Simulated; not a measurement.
## MnCo under changes of volume

One of the cells (11.618 Å³/atom); the others are scaled copies at fixed shape and fractional positions:

```xyz
2
Lattice="2.8536 0.0000 0.0000 0.0000 2.8536 0.0000 0.0000 0.0000 2.8536" Properties=species:S:1:pos:R:3 pbc="T T T"
Co    1.4268    1.4268    1.4268
Mn    0.0000    0.0000    0.0000
```

The cell comes from a database or a generator and needn't be the stable form of this composition.

* Program: an electronic-structure code
* Functional: PBEsol
* Potentials or basis: JTH PAW
* Cutoff: 1320 eV (not typed: the program's choice for these potentials)
* k mesh: 9 × 9 × 9
* Occupations: fermi-dirac, width 0.05 eV
* Spin: collinear spin, ferromagnetic start
* Starting moments: [2.0, 4.0] μB

```csv
volume (Å³/atom),energy over the lowest point (meV/atom),pressure (GPa),moment (μB per cell)
10.921,?,?,?
11.154,0.00,-0.5,3.99
11.386,3.76,-4.8,4.01
11.618,13.59,-8.7,4.02
11.851,28.86,-12.2,4.04
12.083,48.88,-15.2,4.05
12.316,72.96,-17.8,4.07
```

What does the run at 10.921 Å³/atom give?

Energy over the lowest point 2.65 meV/atom; pressure 4.3 GPa; moment 3.96 μB per cell.

Worked out: A Birch-Murnaghan fit of order 3 (a polynomial in V^(-2/3)) to the other rows has its minimum at 11.14 Å³/atom, just outside them, with B0 = V·E''(V) = 234 GPa and B' = 5.4. It gives 3.32 meV/atom at 10.921 Å³/atom, against the run's 2.65, and -dE/dV = 4.9 GPa, against 4.3. A straight line through the other rows of the moment, of slope 0.0664 μB per Å³/atom, extrapolates to 3.98 μB, against the run's 3.96.

Energies are extrapolated to zero smearing.

Run times: 7 timed runs behind this (PBEsol single point; inputs of 2 atoms) needed 5.2 to 6.8 s of wall time each (median 5.5 s), on 2 threads of Arm Neoverse V2. Launch command: `dft run input.yaml --threads 2 --pin off --max-ram 5632MiB --backend cpu --events-out ev --progress --plain --runs-dir out`. The hosts were shared, so the times are rough. The program was a development build.
